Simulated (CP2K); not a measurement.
**Si2N3 in CP2K: the effect of dispersion**

Crystal: Si2N3.

```xyz
10
Lattice="5.3846 0.0000 0.0000 2.5416 4.7470 0.0000 0.0000 0.0000 4.9468" Properties=species:S:1:pos:R:3 pbc="T T T"
Si    1.8370    0.1137    2.5087
Si    6.9528    3.1776    2.5087
Si    6.0802    4.6345    0.0353
Si    0.9645    1.5706    0.0353
N     2.1032    0.4934    0.8270
N     6.4924    3.1221    0.8270
N     5.8140    4.2548    3.3005
N     1.4248    1.6261    3.3005
N     4.7469    1.0578    0.1255
N     3.2151    3.6847    2.5593
```

The cell comes from a database or a generator and needn't be the stable form of this composition.

The cell isn't the ideal one: atom 10 moved 0.06 Å.

Alike in all runs:

```yaml
Program: CP2K 2026.2
Task: single point
Functional: PBE
Potentials_or_basis: POTENTIAL_UZH Si GTH-PBE-q4, N GTH-PBE-q5; DZVP-MOLOPT-PBE-GTH basis
Density_cutoff: 6123 eV
k_mesh: 5 × 5 × 4
Occupations: fermi-dirac, width 0.05 eV
Spin: no spin polarisation
```

```csv
dispersion,pressure (GPa)
none,?
D2,-2.4
D3,-2.4
D3(BJ),-3.5
D4,-3.7
rVV10,-1.4
D3(BJ)+ATM,-3.3
```

Question: What does the run with dispersion none give?

Answer: Pressure -0.8 GPa.

Caveats: the basis of atomic orbitals isn't converged, which shifts pressures, moduli and gaps; pairwise dispersion overbinds metals, which lowers pressure and volume (some runs).

Time and hardware: 7 timed runs behind this (inputs of 10 atoms) took 56 to 96 s of wall time each (median 56 s), on 2 MPI ranks of Arm Neoverse V2. For example: PBE+D3(BJ) single point, 56 s; PBE+D2 single point, 56 s; PBE single point, 56 s; PBE+D3 single point, 57 s; PBE+D4 single point, 57 s. This isn't a like-for-like benchmark. The hosts were shared with other jobs.
